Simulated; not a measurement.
# GaP: a line through an energy map, part 2 of 2

Aim: follow the energy of GaP (P6_3mc, No. 186; 4 atoms in the cell) along one coordinate, lattice constant c, with the other held at lattice constant a (and b) = 3.804 Å.

DFT PBE, scalar-relativistic, plane waves, PAW.

## (6) Grid point (3.804 Å, 6.906 Å)

input.yaml reads:

```yaml
crystal:
  lattice:
    - [3.8039, 0.0, 0.0]
    - [-1.90195, 3.2942740335, 0.0]
    - [0.0, 0.0, 6.9058]
  atoms:
    - { symbol: Ga, position: [0.6666666667, 0.3333333333, 0.4999502684] }
    - { symbol: Ga, position: [0.3333333333, 0.6666666667, 0.9999502684] }
    - { symbol: P, position: [0.6666666667, 0.3333333333, 0.8740497316] }
    - { symbol: P, position: [0.3333333333, 0.6666666667, 0.3740497316] }
basis:
  ecutwfc: 420
kpoints:
  mp_grid: { grid: [9, 9, 4] }
hamiltonian:
  xc: pbe
  pseudopotentials: { kind: paw, paw: { folder: soft_1 } }
scf:
  occupations: { method: gaussian, width: 0.05 }
output:
  forces: true
  stress: true
  eigenvalues: true
```

On the command line:

```bash
> dft run input.yaml --threads 1 --pin off --max-ram 2048MiB --backend cpu --events-out ev --progress --plain --runs-dir out
```

Standard output:

```text
Warning: RAYON_NUM_THREADS=1 ignored (pool sized by the plan → 1); use --threads N
Engine: dft, aarch64-unknown-linux-gnu
Pseudopotentials: kind: paw
Pseudopotential: Ga, paw, valence charge 13, recommended cutoff 420 eV (normal), <dir>
Pseudopotential: P, paw, valence charge 5, recommended cutoff 420 eV (normal), <dir>
Functional definition: PBE
  parameter kappa = 0.804
  parameter beta = 0.06672455060314922
  exchange = pbe_x(kappa = kappa, mu = beta*pi^2/3)
  correlation = pbe_c(beta = beta)
Crystal: 4 atoms, lattice volume = 86.537 Å³
Basis set: ecut = 420 eV, 1691 PW (Γ), exchange–correlation on 54×54×96 points (8 copies of the dense FFT grid, shifted against one another)
Bands: 22, of which v1, the nominal top of the filled ones, is band 18 counted from 1 (17 counted from 0)
Symmetry: 12 space group operations
Space group: P63mc (ITA 186), of the structure as read, at distance tolerance 4.4e-5 Å
k-points: 36 of 324 (time reversal used)
Non-local potential: Ga, projectors of the file, l = 0: 2, l = 1: 2, l = 2: 3, l = 3: 1
Non-local potential: P, projectors of the file, l = 0: 2, l = 1: 2, l = 2: 1
PAW form: soft (Blöchl's): semilocal exchange-correlation on the pseudo side does not see the compensation charge
PAW one-centre angular grid: Ga, 590 points (default); XC on 64 Gauss nodes
PAW one-centre angular grid: P, 110 points (default); XC on 64 Gauss nodes
Initial density: superposition of atomic densities (chi_scale 0.1, normalization cell, long waves kept (reshape's long-wave potential 0.00 eV rms))
Initial wavefunctions: pseudopotential atomic-orbital guess
Functional: x = pbe(κ = 0.804, μ = 0.2195149727645171), c = pbe(β = 0.06672455060314922)
SCF iter   1: F=—  HF=-9079.138055 eV  |F-HF|=—  |Δ(HF+E_count)|=         —  Δρ=4.45e-2  dr2=1.43e0  ethr=3.10e-3  ⟨swp⟩=6.7  Hψ=4132  notcnv=0
preconditioner: auto → Resta (q_TF=auto, 2.357 Å⁻¹)  ε∞=4.2  [insulator: Δε(μ)=1.100 eV  Ē_g=13.492 eV  σ=0.050 eV  W_gap=1.00  n_scr=22 (ndim 8)  ℏωp=24.0 eV  f_vac=0.000  D(μ)=0.00/eV (n_scr^D=0)  ε∞_Penn≈4.2]
SCF iter   2: F=—  HF=-9078.878150 eV  |F-HF|=—  |Δ(HF+E_count)|=   2.60e-1  Δρ=2.50e-2  dr2=3.99e-1  ethr=3.10e-3  ⟨swp⟩=2.0  Hψ=1224  notcnv=0
SCF iter   3: F=—  HF=-9078.829990 eV  |F-HF|=—  |Δ(HF+E_count)|=   4.82e-2  Δρ=4.53e-3  dr2=2.13e-2  ethr=1.11e-3  ⟨swp⟩=3.0  Hψ=1586  notcnv=0
SCF iter   4: F=—  HF=-9078.822318 eV  |F-HF|=—  |Δ(HF+E_count)|=   7.67e-3  Δρ=2.15e-3  dr2=5.75e-3  ethr=5.92e-5  ⟨swp⟩=2.0  Hψ=1592  notcnv=0
SCF iter   5: F=—  HF=-9078.822251 eV  |F-HF|=—  |Δ(HF+E_count)|=   6.66e-5  Δρ=8.95e-4  dr2=9.37e-4  ethr=1.60e-5  ⟨swp⟩=2.0  Hψ=1548  notcnv=0
SCF iter   6: F=—  HF=-9078.823440 eV  |F-HF|=—  |Δ(HF+E_count)|=   1.19e-3  Δρ=1.50e-4  dr2=2.77e-5  ethr=2.60e-6  ⟨swp⟩=2.0  Hψ=1096  notcnv=0
SCF iter   7: F=—  HF=-9078.823507 eV  |F-HF|=—  |Δ(HF+E_count)|=   6.64e-5  Δρ=3.56e-5  dr2=1.16e-6  ethr=7.68e-8  ⟨swp⟩=2.0  Hψ=1080  notcnv=0
SCF iter   8: F=-9078.823512 eV  HF=-9078.823511 eV  |F-HF|=8.40e-8  |Δ(HF+E_count)|=   4.63e-6  Δρ=6.49e-6  dr2=3.18e-8  ethr=2.78e-10  ⟨swp⟩=5.9  Hψ=4742  notcnv=0
SCF 1 converged in 8 iterations: F = -9078.823512 eV  dr2 = 3.18e-8
SCF converged after 8 iterations
Free energy (F): -9078.823512 eV
Harris-Foulkes:  -9078.823511 eV  (|F-HF|=8.40e-8)
Internal energy: -9078.823512 eV  (E = F + TS)
E sigma→0 (E₀):  -9078.823512 eV
Fermi energy:    6.832152 eV
--- Per-component energies (eV) ---
  E_band       = -141.259230
  E_kinetic    = 358.069118
  E_local      = -3453.440328  (includes V_loc(G=0)·N_el)
  E_nonlocal   = -120.821777
  E_hartree    = 2068.816185
  E_xc         = -270.922129
  E_vxc        = -231.966334  (∫ρ·V_xc dr)
  E_paw        = -5100.091353  (= ΣΔE_a)
  E_vpaw       = -830.734334  (= ΣTr[D̂ρ^β])
  E_aug_tail   = -0.000398  (compensation charges beyond the density's cutoff)
  E_ewald      = -2560.432828
  E_smearing   = -0.000000  (= −TS)
  E_closure    = 0.000000  (closes the sum)
  Σ components = -9078.823512   (vs F -9078.823512, Δ=0.00e0)
--- Forces (eV/Å), atoms counted from 1 ---
  atom   1  Ga     0.00000000    -0.00000000     0.31812632
  atom   2  Ga     0.00000000     0.00000000     0.31812632
  atom   3  P      0.00000000     0.00000000    -0.31814610
  atom   4  P      0.00000000    -0.00000000    -0.31814610
  max |Σ_I F_I| component: 3.96e-5 eV/Å
--- Stress (GPa, compression-positive) ---
        2.913646       0.000000       0.000000
        0.000000       2.913646      -0.000000
        0.000000       0.000000     -10.327458
  P = ⅓ Tr σ = -1.5001 GPa (-15.001 kbar)
--- Band table (eV; the first three rows and the last of 36) ---
  k-point 0: bands = ["-8.2420", "-8.1994", "-8.1994", "-8.1980", "-8.1903", "-8.1903", "-8.1208", "-8.1208", "-8.1122", "-8.1122", "-5.7827", "-4.4114", "0.1137", "5.6495", "5.6495", "5.8585", "6.4532", "6.4532", "7.2088", "8.4340", "10.0284", "10.4951"]
  k-point 1: bands = ["-8.2360", "-8.2049", "-8.1982", "-8.1982", "-8.1917", "-8.1917", "-8.1195", "-8.1195", "-8.1133", "-8.1133", "-5.6349", "-4.6959", "0.7264", "4.1795", "5.7496", "5.7496", "6.3132", "6.3132", "8.5687", "8.7601", "10.0014", "10.6616"]
  k-point 2: bands = ["-8.2208", "-8.2208", "-8.1951", "-8.1951", "-8.1951", "-8.1951", "-8.1163", "-8.1163", "-8.1163", "-8.1163", "-5.2257", "-5.2257", "2.2251", "2.2251", "6.0122", "6.0122", "6.0122", "6.0122", "8.9176", "8.9176", "11.0880", "11.0880"]
  k-point 35: bands = ["-8.2846", "-8.2846", "-8.1750", "-8.1750", "-8.1509", "-8.1509", "-8.1165", "-8.1165", "-8.1139", "-8.1139", "-3.1092", "-3.1092", "-0.0251", "-0.0251", "2.6305", "2.6305", "4.5746", "4.5746", "8.3151", "8.3152", "10.7576", "10.7576"]
```

It took 13 s on 1 thread of Arm Neoverse N1, shared host; peak memory 0.32 GiB.

Energy on the map's scale: 67 meV/atom.

## (7) Grid point (3.804 Å, 7.162 Å)

Changes to input.yaml since step 6:

```diff
@@ -4,3 +4,3 @@
     - [-1.90195, 3.2942740335, 0.0]
-    - [0.0, 0.0, 6.9058]
+    - [0.0, 0.0, 7.1616]
   atoms:
@@ -23 +23,5 @@
   eigenvalues: true
+  write_density: true
+  write_potential: true
+  elf: true
+  volumetric_format: npy
```

On the command line:

```bash
> dft run input.yaml --threads 1 --pin off --max-ram 2048MiB --backend cpu --events-out ev --progress --plain --runs-dir out
```

Standard output:

```text
Warning: RAYON_NUM_THREADS=1 ignored (pool sized by the plan → 1); use --threads N
[... 9 set-up lines as earlier in the session ...]
Crystal: 4 atoms, lattice volume = 89.743 Å³
Basis set: ecut = 420 eV, 1787 PW (Γ), exchange–correlation on 54×54×96 points (8 copies of the dense FFT grid, shifted against one another)
Bands: 22, of which v1, the nominal top of the filled ones, is band 18 counted from 1 (17 counted from 0)
[... 1 set-up line as earlier in the session ...]
Space group: P63mc (ITA 186), of the structure as read, at distance tolerance 4.5e-5 Å
k-points: 36 of 324 (time reversal used)
[... 8 set-up lines as earlier in the session ...]
SCF iter   1: F=—  HF=-9078.918570 eV  |F-HF|=—  |Δ(HF+E_count)|=         —  Δρ=4.34e-2  dr2=1.47e0  ethr=3.10e-3  ⟨swp⟩=6.6  Hψ=4126  notcnv=0
preconditioner: auto → Resta (q_TF=auto, 2.343 Å⁻¹)  ε∞=4.1  [insulator: Δε(μ)=0.756 eV  Ē_g=13.354 eV  σ=0.050 eV  W_gap=1.00  n_scr=22 (ndim 8)  ℏωp=23.5 eV  f_vac=0.000  D(μ)=0.00/eV (n_scr^D=0)  ε∞_Penn≈4.1]
SCF iter   2: F=—  HF=-9078.643197 eV  |F-HF|=—  |Δ(HF+E_count)|=   2.75e-1  Δρ=2.41e-2  dr2=3.95e-1  ethr=3.10e-3  ⟨swp⟩=2.0  Hψ=1224  notcnv=0
SCF iter   3: F=—  HF=-9078.592065 eV  |F-HF|=—  |Δ(HF+E_count)|=   5.11e-2  Δρ=4.28e-3  dr2=2.07e-2  ethr=1.10e-3  ⟨swp⟩=3.0  Hψ=1586  notcnv=0
SCF iter   4: F=—  HF=-9078.586306 eV  |F-HF|=—  |Δ(HF+E_count)|=   5.76e-3  Δρ=2.13e-3  dr2=5.65e-3  ethr=5.75e-5  ⟨swp⟩=2.0  Hψ=1624  notcnv=0
SCF iter   5: F=—  HF=-9078.586009 eV  |F-HF|=—  |Δ(HF+E_count)|=   2.98e-4  Δρ=8.68e-4  dr2=9.48e-4  ethr=1.57e-5  ⟨swp⟩=2.0  Hψ=1519  notcnv=0
SCF iter   6: F=—  HF=-9078.587158 eV  |F-HF|=—  |Δ(HF+E_count)|=   1.15e-3  Δρ=1.69e-4  dr2=3.62e-5  ethr=2.63e-6  ⟨swp⟩=2.0  Hψ=1089  notcnv=0
SCF iter   7: F=—  HF=-9078.587265 eV  |F-HF|=—  |Δ(HF+E_count)|=   1.07e-4  Δρ=3.58e-5  dr2=1.27e-6  ethr=1.01e-7  ⟨swp⟩=2.0  Hψ=1080  notcnv=0
SCF iter   8: F=-9078.587271 eV  HF=-9078.587270 eV  |F-HF|=9.42e-8  |Δ(HF+E_count)|=   5.11e-6  Δρ=6.34e-6  dr2=3.30e-8  ethr=2.78e-10  ⟨swp⟩=10.5  Hψ=7090  notcnv=0
SCF 1 converged in 8 iterations: F = -9078.587271 eV  dr2 = 3.30e-8
SCF converged after 8 iterations
Free energy (F): -9078.587271 eV
Harris-Foulkes:  -9078.587270 eV  (|F-HF|=9.42e-8)
Internal energy: -9078.587271 eV  (E = F + TS)
E sigma→0 (E₀):  -9078.587271 eV
Fermi energy:    6.255774 eV
--- Per-component energies (eV) ---
  E_band       = -153.989769
  E_kinetic    = 356.373660
  E_local      = -3510.102397  (includes V_loc(G=0)·N_el)
  E_nonlocal   = -121.250653
  E_hartree    = 2090.821729
  E_xc         = -270.068424
  E_vxc        = -230.804998  (∫ρ·V_xc dr)
  E_paw        = -5099.611021  (= ΣΔE_a)
  E_vpaw       = -829.850841  (= ΣTr[D̂ρ^β])
  E_aug_tail   = -0.000427  (compensation charges beyond the density's cutoff)
  E_ewald      = -2524.749737
  E_smearing   = -0.000000  (= −TS)
  E_closure    = 0.000000  (closes the sum)
  Σ components = -9078.587271   (vs F -9078.587271, Δ=0.00e0)
--- Forces (eV/Å), atoms counted from 1 ---
  atom   1  Ga     0.00000000     0.00000000     0.16924813
  atom   2  Ga     0.00000000     0.00000000     0.16924813
  atom   3  P     -0.00000000    -0.00000000    -0.16926469
  atom   4  P      0.00000000     0.00000000    -0.16926469
  max |Σ_I F_I| component: 3.31e-5 eV/Å
--- Stress (GPa, compression-positive) ---
        2.166111       0.000000      -0.000000
       -0.000000       2.166111       0.000000
       -0.000000       0.000000     -13.053467
  P = ⅓ Tr σ = -2.9071 GPa (-29.071 kbar)
--- Band table (eV; the first three rows and the last of 36) ---
  k-point 0: bands = ["-8.6245", "-8.5935", "-8.5891", "-8.5891", "-8.5814", "-8.5814", "-8.5170", "-8.5170", "-8.5117", "-8.5117", "-5.9776", "-4.8382", "-0.0717", "5.2230", "5.4193", "5.4193", "6.0811", "6.0811", "6.4256", "8.2108", "9.5829", "10.2463"]
  k-point 1: bands = ["-8.6202", "-8.5983", "-8.5880", "-8.5880", "-8.5826", "-8.5826", "-8.5161", "-8.5161", "-8.5124", "-8.5124", "-5.8502", "-5.0636", "0.4615", "3.6179", "5.5034", "5.5034", "5.9685", "5.9685", "8.0239", "8.3211", "9.5272", "10.3944"]
  k-point 2: bands = ["-8.6094", "-8.6094", "-8.5854", "-8.5854", "-8.5854", "-8.5854", "-8.5142", "-8.5142", "-8.5142", "-8.5142", "-5.5015", "-5.5015", "1.8098", "1.8098", "5.7221", "5.7221", "5.7221", "5.7221", "8.5764", "8.5764", "10.7720", "10.7720"]
  k-point 35: bands = ["-8.6695", "-8.6695", "-8.5716", "-8.5716", "-8.5454", "-8.5454", "-8.5133", "-8.5133", "-8.5068", "-8.5068", "-3.3906", "-3.3906", "-0.2963", "-0.2963", "2.3463", "2.3463", "4.2024", "4.2024", "7.7180", "7.7180", "10.2192", "10.2192"]
```

Wall time 17 s (1 thread of Arm Neoverse N1, shared host); peak memory 0.33 GiB.

Density in a lattice plane of the grid's cell (edges 3.80 and 7.16 Å, at 0.333 of the third edge), which holds Ga and P.

Ten even steps from ' ' (0.02 e/Å³) to '@' (43.04 e/Å³):
```
                        
                        
                        
                        
                        
                        
                        
                        
              ..::..    
              ==@@--    
              ..::..    
                        
                        
                        
                        
                        
                        
                        
                        
                        
```
Columns run along the first of these edges and rows up along the second, over one cell in 12 and 20 even steps from the bottom left corner. Atoms in the plane (fractional): Ga at (0.67, 0.50), P at (0.67, 0.87).

ELF in the same plane.

Values, 12 rows by 6 columns:
```
0.68 0.27 0.67 0.80 0.02 0.78
0.61 0.15 0.60 0.72 0.04 0.69
0.35 0.04 0.36 0.82 0.91 0.82
0.14 0.02 0.14 0.47 0.52 0.46
0.26 0.14 0.25 0.24 0.13 0.24
0.48 0.50 0.47 0.15 0.22 0.16
0.69 0.69 0.67 0.27 0.15 0.27
0.61 0.65 0.60 0.30 0.19 0.30
0.35 0.52 0.35 0.09 0.04 0.08
0.14 0.24 0.14 0.04 0.02 0.04
0.26 0.23 0.25 0.28 0.28 0.28
0.47 0.25 0.47 0.75 0.65 0.74
```
Columns run along the first of these edges and rows up along the second, over one cell in 6 and 12 even steps from the bottom left corner. Atoms in the plane (fractional): Ga at (0.67, 0.50), P at (0.67, 0.87).

Both are smooth fields of the valence electrons: close to the nuclei they are not physical.

Outside the cores ELF peaks at 0.91 on the P–Ga line, 0.8 Å from P.

On the map this point reads 126 meV/atom.

## (8) Results

What follows sums up all 2 parts.

| lattice constant c (Å) | step | energy (meV/atom) | slope (meV/atom per Å) | pressure (GPa) | band gap on the k-mesh (eV) | largest force on an atom (eV/Å) |
| --- | --- | --- | --- | --- | --- | --- |
| 5.627 | 3 | 305 | −907 | 21.5 | 0.60 | 2.25 |
| 5.883 | 4 | 129 | −499 | 13.4 | 0.97 | 0.98 |
| 6.138 | – | 40 | −214 | 7.6 | 1.30 | 0.22 |
| 6.394 | – | 12 | −17 | 3.5 | 1.57 | 0.19 |
| 6.650 | 5 | 26 | 116 | 0.5 | 1.26 | 0.34 |
| 6.906 | 6 | 67 | 202 | −1.5 | 0.76 | 0.32 |
| 7.162 | 7 | 126 | 255 | −2.9 | 0.34 | 0.17 |

Energies count from the relaxed crystal. Rows without a step come from runs not printed here or follow by symmetry. Slopes come from the forces (and the stress, where the cell changes), not from differences of energies.

What this shows: Along the line the energy is lowest at 6.394 Å, 12 meV/atom from the zero. Energies and slopes round the minimum, fitted together, put the minimum at 6.4224 Å, with a curvature of about 600 meV/atom per Å². The well is lopsided: two grid steps out, the energy rises by 117 meV/atom towards smaller values and 55 meV/atom towards larger ones. The highest point computed, at 5.627 Å, lies 293 meV/atom above the lowest. This is one cut through a surface in two coordinates; the map's lowest point lies off it. With the other coordinates free, the energies away from the reference would be the same or lower. 

The gaps are Kohn-Sham values of a semilocal functional, not quasiparticle or optical gaps. Such gaps usually fall short of the measured ones.
